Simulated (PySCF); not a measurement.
# From one method to the next for KC⁻ (triplet)

What do other methods print for KC⁻ (triplet)?

The runs use PySCF 2.14.0; each script names its method and basis.

4 further runs of the same task are left out: 4 that didn't finish.

### 1 The system as given

KC⁻ (triplet): 2 atoms, charge -1, spin multiplicity 3.

Bond lengths: K1–C2 3.168 Å.

### 2 The run that the others are compared with

input.py

```python
from pyscf import gto, scf, mcscf, mrpt

mol = gto.M(
    atom='K 0 0 0; C 0 0 3.168',
    basis='sto-3g',
    charge=-1,
    spin=2,
    verbose=4,
)
mf = scf.ROHF(mol)
mf.kernel()
mc = mcscf.CASSCF(mf, 6, 6)
mc.kernel()
mc.analyze()
mrpt.NEVPT(mc).kernel()
mf.dip_moment()
print('orbital energies (hartree):', mf.mo_energy[..., max(0, mol.nelec[1]-3):mol.nelec[0]+3].round(4))
```

Command:

```
> OMP_NUM_THREADS=1 python input.py
```

What it wrote:

```text
PySCF version 2.14.0

[INPUT] verbose = 4
[INPUT] num. atoms = 2
[INPUT] num. electrons = 26
[INPUT] charge = -1
[INPUT] spin (= nelec alpha-beta = 2S) = 2
[INPUT] symmetry False subgroup None
[INPUT] Mole.unit = angstrom
[INPUT] Symbol           X                Y                Z      unit          X                Y                Z       unit  Magmom
[INPUT]  1 K      0.000000000000   0.000000000000   0.000000000000 AA    0.000000000000   0.000000000000   0.000000000000 Bohr   0.0
[INPUT]  2 C      0.000000000000   0.000000000000   3.168000000000 AA    0.000000000000   0.000000000000   5.986652362622 Bohr   0.0

nuclear repulsion = 19.0423617565909
number of shells = 10
number of NR pGTOs = 54
number of NR cGTOs = 18
basis = sto-3g
ecp = {}

******** <class 'pyscf.scf.rohf.ROHF'> ********
method = ROHF
initial guess = minao
damping factor = 0
level_shift factor = 0
DIIS = <class 'pyscf.scf.diis.CDIIS'>
diis_start_cycle = 1
diis_space = 8
diis_damp = 0
SCF conv_tol = 1e-09
SCF conv_tol_grad = None
SCF max_cycles = 50
direct_scf = True
direct_scf_tol = 1e-13
num. doubly occ = 12  num. singly occ = 2
Set gradient conv threshold to 3.16228e-05
init E= -629.43981574623
  HOMO = 0.0228797254354576  LUMO = 0.0666488119709943  gap/eV = 1.19102
cycle= 1 E= -629.926887732667  delta_E= -0.487  |g|= 0.378  |ddm|= 1.61

WARN: HOMO 0.626873476568807 >= LUMO 0.477486282195572

cycle= 2 E= -630.08496682673  delta_E= -0.158  |g|= 0.156  |ddm|= 1.49
  HOMO = 0.298500878675481  LUMO = 0.453509919593954  gap/eV = 4.21801
cycle= 3 E= -630.101768163077  delta_E= -0.0168  |g|= 0.0419  |ddm|= 0.421
  HOMO = 0.265512932863929  LUMO = 0.450779583618426  gap/eV = 5.04136
cycle= 4 E= -630.103686901169  delta_E= -0.00192  |g|= 0.0202  |ddm|= 0.193
  HOMO = 0.265201072218358  LUMO = 0.453860309714092  gap/eV = 5.13368
cycle= 5 E= -630.10440897372  delta_E= -0.000722  |g|= 0.00295  |ddm|= 0.0776
  HOMO = 0.266129357583347  LUMO = 0.454315945346703  gap/eV = 5.12082
cycle= 6 E= -630.104423023713  delta_E= -1.4e-05  |g|= 0.000356  |ddm|= 0.0111
  HOMO = 0.266342006229192  LUMO = 0.454261816049375  gap/eV = 5.11356
cycle= 7 E= -630.104423151552  delta_E= -1.28e-07  |g|= 2.57e-05  |ddm|= 0.00118
  HOMO = 0.266342725597555  LUMO = 0.454268335230356  gap/eV = 5.11372
cycle= 8 E= -630.104423152186  delta_E= -6.34e-10  |g|= 5.28e-06  |ddm|= 6.85e-05
  HOMO = 0.266336757028753  LUMO = 0.45426713160905  gap/eV = 5.11385
Extra cycle  E= -630.104423152217  delta_E= -3.09e-11  |g|= 1.59e-06  |ddm|= 1.71e-05
converged SCF energy = -630.104423152217

******** <class 'pyscf.mcscf.mc1step.CASSCF'> ********
CAS (4e+2e, 6o), ncore = 10, nvir = 2
max_cycle_macro = 50
max_cycle_micro = 4
conv_tol = 1e-07
conv_tol_grad = None
orbital rotation max_stepsize = 0.02
orbital rotation threshold for CI restart = 0.01
augmented hessian ah_max_cycle = 30
augmented hessian ah_conv_tol = 1e-12
augmented hessian ah_linear dependence = 1e-14
augmented hessian ah_level shift = 1e-08
augmented hessian ah_start_tol = 2.5
augmented hessian ah_start_cycle = 3
augmented hessian ah_grad_trust_region = 3
kf_trust_region = 3
kf_interval = 4
ci_response_space = 4
ci_grad_trust_region = 3
with_dep4 0
natorb = False
canonicalization = True
sorting_mo_energy = False
ao2mo_level = 2
internal_rotation = False
******** <class 'pyscf.fci.direct_spin1.FCISolver'> ********
max. cycles = 50
conv_tol = 1e-08
davidson only = False
linear dependence = 1e-12
level shift = 0.001
max iter space = 12
nroots = 1
pspace_size = 400
spin = None
CASCI E = -630.134816431248  S^2 = 2.0000000
Set conv_tol_grad to 0.000316228
macro iter   1 ( 13 JK    4 micro), CASSCF E = -630.138045074374  dE = -3.22864313e-03  S^2 = 2.0000001
               |grad[o]|=0.0443  |grad[c]|=0.00456  |ddm|=0.0808  |maxRot[o]|=0.0643
macro iter   2 ( 14 JK    4 micro), CASSCF E = -630.138049649234  dE = -4.57486067e-06  S^2 = 2.0000000
               |grad[o]|=0.00214  |grad[c]|=0.00109  |ddm|=0.00553  |maxRot[o]|=0.0657
macro iter   3 (  4 JK    1 micro), CASSCF E = -630.138064572393  dE = -1.49231590e-05  S^2 = 2.0000000
               |grad[o]|=0.00088  |grad[c]|=0.00058  |ddm|=0.000509  |maxRot[o]|=0.0356
macro iter   4 (  3 JK    1 micro), CASSCF E = -630.138064580700  dE = -8.30641511e-09  S^2 = 2.0000000
               |grad[o]|=7.41e-05  |grad[c]|=1.74e-05  |ddm|=5.21e-05  |maxRot[o]|=0.000214
1-step CASSCF converged in   4 macro ( 34 JK  10 micro) steps
CASSCF canonicalization
Density matrix diagonal elements [1.98565113 1.78797723 0.99962163 0.99955936 0.20825765 0.018933  ]
CASSCF energy = -630.138064580700
CASCI E = -630.138064580700  E(CI) = -5.82493640408870  S^2 = 2.0000000
Natural occ [1.99042447 1.79766897 1.         0.99972159 0.19379258 0.01839238]
Natural orbital (expansion on meta-Lowdin AOs) in CAS space
               #1        #2        #3        #4        #5
0 K 1s          -0.00078  -0.00210  -0.00000   0.00000  -0.00070
0 K 2s          -0.00560  -0.00700  -0.00000   0.00000  -0.00072
0 K 3s          -0.01396  -0.02916  -0.00000   0.00000  -0.00779
0 K 4s           0.20430   0.88530   0.00000   0.00000   0.37336
0 K 2px          0.00000  -0.00000  -0.00010  -0.00000  -0.00000
0 K 2py          0.00000  -0.00000   0.00000  -0.00005  -0.00000
0 K 2pz         -0.00051  -0.00019   0.00000   0.00000  -0.00110
0 K 3px         -0.00000   0.00000  -0.00256  -0.00006   0.00000
0 K 3py         -0.00000  -0.00000   0.00005  -0.00337   0.00000
0 K 3pz         -0.02683   0.01700   0.00000  -0.00000   0.03170
0 K 4px          0.00000  -0.00000   0.03590   0.00094  -0.00000
0 K 4py          0.00000  -0.00000  -0.00068   0.04996  -0.00000
0 K 4pz          0.05563  -0.01057   0.00000   0.00000  -0.44313
1 C 1s           0.01563   0.00084  -0.00000  -0.00000  -0.00004
1 C 2s           0.97565  -0.20421  -0.00000  -0.00000  -0.01414
1 C 2px          0.00000  -0.00000   0.99918   0.01877   0.00000
1 C 2py          0.00000  -0.00000  -0.01879   0.99857   0.00000
1 C 2pz         -0.04555  -0.41621  -0.00000  -0.00000   0.81423
               #6
0 K 1s          -0.00000
0 K 2s           0.00000
0 K 3s          -0.00000
0 K 4s           0.00000
0 K 2px          0.00007
0 K 2py          0.00357
0 K 2pz          0.00000
0 K 3px         -0.00092
0 K 3py         -0.04910
0 K 3pz         -0.00000
0 K 4px          0.01875
0 K 4py          0.99736
0 K 4pz          0.00000
1 C 1s           0.00000
1 C 2s          -0.00000
1 C 2px         -0.00094
1 C 2py         -0.05006
1 C 2pz          0.00000
<mo_coeff-mcscf|mo_coeff-hf>  1      1        1.00000000
<mo_coeff-mcscf|mo_coeff-hf>  2      2        0.99999970
<mo_coeff-mcscf|mo_coeff-hf>  3      4        0.97829182
<mo_coeff-mcscf|mo_coeff-hf>  4      3        0.97829182
<mo_coeff-mcscf|mo_coeff-hf>  5      5        0.99999982
<mo_coeff-mcscf|mo_coeff-hf>  6      6        0.99984545
<mo_coeff-mcscf|mo_coeff-hf>  7      7        0.99993513
<mo_coeff-mcscf|mo_coeff-hf>  8      9        0.99231045
<mo_coeff-mcscf|mo_coeff-hf>  9      10       0.99231627
<mo_coeff-mcscf|mo_coeff-hf>  10     8        0.99980615
<mo_coeff-mcscf|mo_coeff-hf>  11     11       0.99963371
<mo_coeff-mcscf|mo_coeff-hf>  12     12       0.99757536
<mo_coeff-mcscf|mo_coeff-hf>  13     13       0.99997625
<mo_coeff-mcscf|mo_coeff-hf>  14     14       0.99997961
<mo_coeff-mcscf|mo_coeff-hf>  15     15       0.99930383
<mo_coeff-mcscf|mo_coeff-hf>  16     16       0.99998828
<mo_coeff-mcscf|mo_coeff-hf>  17     17       0.99995023
<mo_coeff-mcscf|mo_coeff-hf>  18     18       0.99690388
** Largest CI components **
  [alpha occ-orbitals] [beta occ-orbitals]            CI coefficient
  [0 1 2 3]            [0 1]                           0.915822943512
  [0 1 2 4]            [0 3]                           0.135403198568
  [0 1 3 4]            [0 2]                          -0.135503977141
  [0 2 3 4]            [0 1]                          -0.236225643428
  [0 2 3 4]            [0 4]                          -0.219087230067
 ** Mulliken pop on meta-lowdin orthogonal AOs  **
 ** Mulliken pop  **
pop of  0 K 1s            2.00000
pop of  0 K 2s            1.99999
pop of  0 K 3s            1.99970
pop of  0 K 4s            1.52169
pop of  0 K 2px           1.99997
pop of  0 K 2py           1.99997
pop of  0 K 2pz           1.99997
pop of  0 K 3px           1.99487
pop of  0 K 3py           1.99521
pop of  0 K 3pz           1.99545
pop of  0 K 4px           0.00646
pop of  0 K 4py           0.02566
pop of  0 K 4pz           0.04916
pop of  1 C 1s            1.99999
pop of  1 C 2s            1.97180
pop of  1 C 2px           0.99870
pop of  1 C 2py           0.99726
pop of  1 C 2pz           0.44414
 ** Mulliken atomic charges  **
charge of    0K =     -0.58810
charge of    1C =     -0.41190
Mulliken spin population analysis on meta-Lowdin AOs:
 ** Mulliken pop on meta-lowdin orthogonal AOs  **
 ** Mulliken pop  **
pop of  0 K 1s           -0.00000
pop of  0 K 2s           -0.00000
pop of  0 K 3s           -0.00011
pop of  0 K 4s           -0.17640
pop of  0 K 2px           0.00000
pop of  0 K 2py           0.00000
pop of  0 K 2pz          -0.00000
pop of  0 K 3px           0.00001
pop of  0 K 3py           0.00001
pop of  0 K 3pz          -0.00027
pop of  0 K 4px           0.00124
pop of  0 K 4py           0.00309
pop of  0 K 4pz           0.00491
pop of  1 C 1s            0.00000
pop of  1 C 2s            0.00134
pop of  1 C 2px           0.96098
pop of  1 C 2py           0.95982
pop of  1 C 2pz           0.24539
 ** Mulliken atomic charges  **
charge of    0K =     19.16753
charge of    1C =      3.83247
spop of 0 K 1s         -0.00000
spop of 0 K 2s         -0.00000
spop of 0 K 3s         -0.00011
spop of 0 K 4s         -0.17640
spop of 0 K 2px         0.00000
spop of 0 K 2py         0.00000
spop of 0 K 2pz        -0.00000
spop of 0 K 3px         0.00001
spop of 0 K 3py         0.00001
spop of 0 K 3pz        -0.00027
spop of 0 K 4px         0.00124
spop of 0 K 4py         0.00309
spop of 0 K 4pz         0.00491
spop of 1 C 1s          0.00000
spop of 1 C 2s          0.00134
spop of 1 C 2px         0.96098
spop of 1 C 2py         0.95982
spop of 1 C 2pz         0.24539
Mulliken atomic spins:
spin of  0K =     -0.16753
spin of  1C =      2.16753

******** <class 'pyscf.mrpt.nevpt2.NEVPT'> ********
NEVPT2 (4e+2e, 6o), ncore = 10, nvir = 2
root = 0
Natural occ [1.99042447 1.79766897 1.         0.99972159 0.19379258 0.01839238]
Natural orbital (expansion on meta-Lowdin AOs) in CAS space
               #1        #2        #3        #4        #5
0 K 1s          -0.00078  -0.00210  -0.00000   0.00000  -0.00070
0 K 2s          -0.00560  -0.00700  -0.00000   0.00000  -0.00072
0 K 3s          -0.01396  -0.02916  -0.00000   0.00000  -0.00779
0 K 4s           0.20430   0.88530   0.00000   0.00000   0.37336
0 K 2px          0.00000  -0.00000  -0.00010  -0.00000  -0.00000
0 K 2py          0.00000  -0.00000   0.00000  -0.00005  -0.00000
0 K 2pz         -0.00051  -0.00019   0.00000   0.00000  -0.00110
0 K 3px         -0.00000   0.00000  -0.00256  -0.00006   0.00000
0 K 3py         -0.00000  -0.00000   0.00005  -0.00337   0.00000
0 K 3pz         -0.02683   0.01700   0.00000  -0.00000   0.03170
0 K 4px          0.00000  -0.00000   0.03590   0.00094  -0.00000
0 K 4py          0.00000  -0.00000  -0.00068   0.04996  -0.00000
0 K 4pz          0.05563  -0.01057   0.00000   0.00000  -0.44313
1 C 1s           0.01563   0.00084  -0.00000  -0.00000  -0.00004
1 C 2s           0.97565  -0.20421  -0.00000  -0.00000  -0.01414
1 C 2px          0.00000  -0.00000   0.99918   0.01877   0.00000
1 C 2py          0.00000  -0.00000  -0.01879   0.99857   0.00000
1 C 2pz         -0.04555  -0.41621  -0.00000  -0.00000   0.81423
               #6
0 K 1s          -0.00000
0 K 2s           0.00000
0 K 3s          -0.00000
0 K 4s           0.00000
0 K 2px          0.00007
0 K 2py          0.00357
0 K 2pz          0.00000
0 K 3px         -0.00092
0 K 3py         -0.04910
0 K 3pz         -0.00000
0 K 4px          0.01875
0 K 4py          0.99736
0 K 4pz          0.00000
1 C 1s           0.00000
1 C 2s          -0.00000
1 C 2px         -0.00094
1 C 2py         -0.05006
1 C 2pz          0.00000
<CAS-nat-orb|mo-hf>  11     11       0.99097546
<CAS-nat-orb|mo-hf>  12     12       0.98566179
<CAS-nat-orb|mo-hf>  13     13       0.73357100
<CAS-nat-orb|mo-hf>  13     14      -0.67954796
<CAS-nat-orb|mo-hf>  14     13       0.67939066
<CAS-nat-orb|mo-hf>  14     14       0.73340119
<CAS-nat-orb|mo-hf>  15     15       0.99506996
<CAS-nat-orb|mo-hf>  16     16       0.99971282
Sr    (-1)',   E = -0.00662184694033
Si    (+1)',   E = -0.00030140029577
Sijrs (0)  ,   E = -0.00423209909872
Sijr  (+1) ,   E = -0.00620491177977
Srsi  (-1) ,   E = -0.00020353230367
Srs   (-2) ,   E = -0.00236180498512
Sij   (+2) ,   E = -0.00223683188408
Sir   (0)' ,   E = -0.00085247826016
Nevpt2 Energy = -0.023014905547618

WARN: System has nonzero charge -1; the dipole moment is origin-dependent.
Location of origin: [0. 0. 0.]

Dipole moment(X, Y, Z, Debye): -0.00000,  0.00000, -3.66105
orbital energies (hartree): [-0.5809 -0.3638  0.1716  0.2663  0.2663  0.4543  0.5799  0.5799]
```

Run time: 0.86 s. Hardware: 1 thread of Intel Xeon 6975P-C, shared host; peak memory 0.12 GiB.

It gives: E(SCF) = -630.104423 Eh, 8 cycles, E(CAS) − E(SCF) = -0.03364 Eh, NEVPT2 = -0.02301 Eh.

The bond length is a typed value, not an optimised one. The dipole of an ion depends on the origin. The triplet is typed in the script; nothing here shows that it is the ground state.

Natural occupations of the active orbitals: 1.99, 1.80, 1.00, 1.00, 0.19, 0.02. 2 lie more than 0.1 from a whole number, so several configurations matter.

### 3 Pbe0 (ROKS)

Variant 1 changes functional: none (Hartree–Fock) → pbe0; SCF type: ROHF → ROKS; step after the SCF: nevpt2 → analyze.

input.py

```python
from pyscf import gto, dft

mol = gto.M(
    atom='K 0 0 0; C 0 0 3.168',
    basis='sto-3g',
    charge=-1,
    spin=2,
    verbose=4,
)
mf = dft.ROKS(mol, xc='pbe0')
mf.kernel()
mf.analyze()
print('orbital energies (hartree):', mf.mo_energy[..., max(0, mol.nelec[1]-3):mol.nelec[0]+3].round(4))
```

Command:

```
> OMP_NUM_THREADS=1 python input.py
```

What it wrote:

```text
PySCF version 2.14.0

[INPUT] verbose = 4
[INPUT] num. atoms = 2
[INPUT] num. electrons = 26
[INPUT] charge = -1
[INPUT] spin (= nelec alpha-beta = 2S) = 2
[INPUT] symmetry False subgroup None
[INPUT] Mole.unit = angstrom
[INPUT] Symbol           X                Y                Z      unit          X                Y                Z       unit  Magmom
[INPUT]  1 K      0.000000000000   0.000000000000   0.000000000000 AA    0.000000000000   0.000000000000   0.000000000000 Bohr   0.0
[INPUT]  2 C      0.000000000000   0.000000000000   3.168000000000 AA    0.000000000000   0.000000000000   5.986652362622 Bohr   0.0

nuclear repulsion = 19.0423617565909
number of shells = 10
number of NR pGTOs = 54
number of NR cGTOs = 18
basis = sto-3g
ecp = {}

******** <class 'pyscf.dft.roks.ROKS'> ********
method = ROKS
initial guess = minao
damping factor = 0
level_shift factor = 0
DIIS = <class 'pyscf.scf.diis.CDIIS'>
diis_start_cycle = 1
diis_space = 8
diis_damp = 0
SCF conv_tol = 1e-09
SCF conv_tol_grad = None
SCF max_cycles = 50
direct_scf = True
direct_scf_tol = 1e-13
num. doubly occ = 12  num. singly occ = 2
XC library pyscf.dft.libxc version 7.0.0
    S. Lehtola, C. Steigemann, M. J.T. Oliveira, and M. A.L. Marques.,  SoftwareX 7, 1–5 (2018)
XC functionals = pbe0
    C. Adamo and V. Barone.,  J. Chem. Phys. 110, 6158 (1999)
    M. Ernzerhof and G. E. Scuseria.,  J. Chem. Phys. 110, 5029 (1999)
radial grids:
    Treutler-Ahlrichs [JCP 102, 346 (1995); DOI:10.1063/1.469408] (M4) radial grids

becke partition: Becke, JCP 88, 2547 (1988); DOI:10.1063/1.454033
pruning grids: <function nwchem_prune>
grids dens level: 3
symmetrized grids: False
atomic radii adjust function: <function treutler_atomic_radii_adjust>
small_rho_cutoff = 0
Set gradient conv threshold to 3.16228e-05
tot grids = 34160
init E= -630.397829831988
  HOMO = -0.0871888784469524  LUMO = -0.02415560546344  gap/eV = 1.71522
cycle= 1 E= -630.461868317393  delta_E= -0.064  |g|= 0.535  |ddm|= 1.58
  HOMO = 0.349061509644635  LUMO = 0.449883958745  gap/eV = 2.74352
cycle= 2 E= -627.784140733276  delta_E= 2.68  |g|= 1.77  |ddm|= 3.97

WARN: HOMO 0.521347478647478 >= LUMO 0.399837192946003

cycle= 3 E= -630.714517978076  delta_E= -2.93  |g|= 0.26  |ddm|= 3.15
  HOMO = 0.288738082227239  LUMO = 0.31730212963172  gap/eV = 0.77727
cycle= 4 E= -630.806551874307  delta_E= -0.092  |g|= 0.0812  |ddm|=  1.2
  HOMO = 0.287135016383951  LUMO = 0.312332979257757  gap/eV = 0.68567
cycle= 5 E= -630.816289995675  delta_E= -0.00974  |g|= 0.0123  |ddm|= 0.368
  HOMO = 0.289326019698706  LUMO = 0.311126473877368  gap/eV = 0.59322
cycle= 6 E= -630.816685175837  delta_E= -0.000395  |g|= 0.00538  |ddm|= 0.0934
  HOMO = 0.288871495558167  LUMO = 0.310860046842504  gap/eV = 0.59834
cycle= 7 E= -630.816729973637  delta_E= -4.48e-05  |g|= 0.000262  |ddm|= 0.0214
  HOMO = 0.288633336043037  LUMO = 0.310833741937786  gap/eV = 0.60410
cycle= 8 E= -630.816730032783  delta_E= -5.91e-08  |g|= 0.000106  |ddm|= 0.00061
  HOMO = 0.288641864554757  LUMO = 0.31084718775523  gap/eV = 0.60424
cycle= 9 E= -630.816730045849  delta_E= -1.31e-08  |g|= 2.99e-05  |ddm|= 0.000297
  HOMO = 0.288653138634401  LUMO = 0.310852188188853  gap/eV = 0.60407
cycle= 10 E= -630.816730046927  delta_E= -1.08e-09  |g|= 2.27e-07  |ddm|= 0.0001
  HOMO = 0.288652958809379  LUMO = 0.310852121872405  gap/eV = 0.60407
cycle= 11 E= -630.816730046927  delta_E= -3.41e-13  |g|= 1.07e-07  |ddm|= 7.74e-07
  HOMO = 0.288652852642665  LUMO = 0.31085207799425  gap/eV = 0.60407
Extra cycle  E= -630.816730046927  delta_E= -1.14e-13  |g|= 2.04e-07  |ddm|= 9.4e-07
converged SCF energy = -630.816730046927
**** SCF Summaries ****
Total Energy =                        -630.816730046927205
Nuclear Repulsion Energy =              19.042361756590914
One-electron Energy =                 -913.467158794877605
Two-electron Energy =                  263.608066991359522
Two-electron Coulomb Energy =          302.557159426599526
DFT Exchange-Correlation Energy =      -38.949092435240019
HOMO-LUMO gap [eV] =                     0.604071690386947
**** MO energy ****
                Roothaan           | alpha              | beta
MO #1   energy= -128.136302949047  | -128.136319481571  | -128.136286416523  occ= 2
MO #2   energy= -12.6420133473833  | -12.6420327210748  | -12.6419939736917  occ= 2
MO #3   energy= -10.0844931119623  | -10.0845288415666  | -10.084457382358   occ= 2
MO #4   energy= -10.0844931119623  | -10.0845288415666  | -10.0844573823579  occ= 2
MO #5   energy= -10.0842827389977  | -10.084292660844   | -10.0842728171514  occ= 2
MO #6   energy= -9.55799881337317  | -9.57222401127832  | -9.54377361546799  occ= 2
MO #7   energy= -1.06416734483212  | -1.06423620354727  | -1.06409848611697  occ= 2
MO #8   energy= -0.430027444634686 | -0.430125336195431 | -0.429929553073242 occ= 2
MO #9   energy= -0.430027444634681 | -0.430125336195432 | -0.42992955307324  occ= 2
MO #10  energy= -0.427988946166506 | -0.428078424278379 | -0.427899468054644 occ= 2
MO #11  energy= -0.136375010761282 | -0.203913941478702 | -0.0688360800438717 occ= 2
MO #12  energy= 0.194127845553864  | 0.188870759435972  | 0.199384931671755  occ= 2
MO #13  energy= 0.288652852642665  | 0.15350700196449   | 0.42379870491163   occ= 1
MO #14  energy= 0.288652852642665  | 0.15350700196449   | 0.42379870491163   occ= 1
MO #15  energy= 0.31085207799425   | 0.294984285711509  | 0.326719870276988  occ= 0
MO #16  energy= 0.4340839583839    | 0.433045654850585  | 0.435122260325723  occ= 0
MO #17  energy= 0.434083958383901  | 0.433045654850586  | 0.435122260325723  occ= 0
MO #18  energy= 0.506503346577856  | 0.499893717522852  | 0.513112975632861  occ= 0
 ** Mulliken pop on meta-lowdin orthogonal AOs  **
 ** Mulliken pop  **
pop of  0 K 1s            2.00000
pop of  0 K 2s            2.00000
pop of  0 K 3s            1.99984
pop of  0 K 4s            1.65212
pop of  0 K 2px           1.99992
pop of  0 K 2py           1.99992
pop of  0 K 2pz           1.99991
pop of  0 K 3px           1.99455
pop of  0 K 3py           1.99455
pop of  0 K 3pz           1.99449
pop of  0 K 4px           0.00949
pop of  0 K 4py           0.00949
pop of  0 K 4pz           0.01078
pop of  1 C 1s            1.99998
pop of  1 C 2s            1.98931
pop of  1 C 2px           0.99604
pop of  1 C 2py           0.99604
pop of  1 C 2pz           0.35358
 ** Mulliken atomic charges  **
charge of    0K =     -0.66505
charge of    1C =     -0.33495

WARN: System has nonzero charge -1; the dipole moment is origin-dependent.
Location of origin: [0. 0. 0.]

Dipole moment(X, Y, Z, Debye): -0.00000,  0.00000, -5.58266
orbital energies (hartree): [-0.428  -0.1364  0.1941  0.2887  0.2887  0.3109  0.4341  0.4341]
```

Wall time 1.1 s (1 thread of Intel Xeon 6975P-C, shared host); peak memory 0.15 GiB.

Outcome: E(SCF) = -630.816730 Eh, 11 cycles.

(Continued in part 2 of 3.)
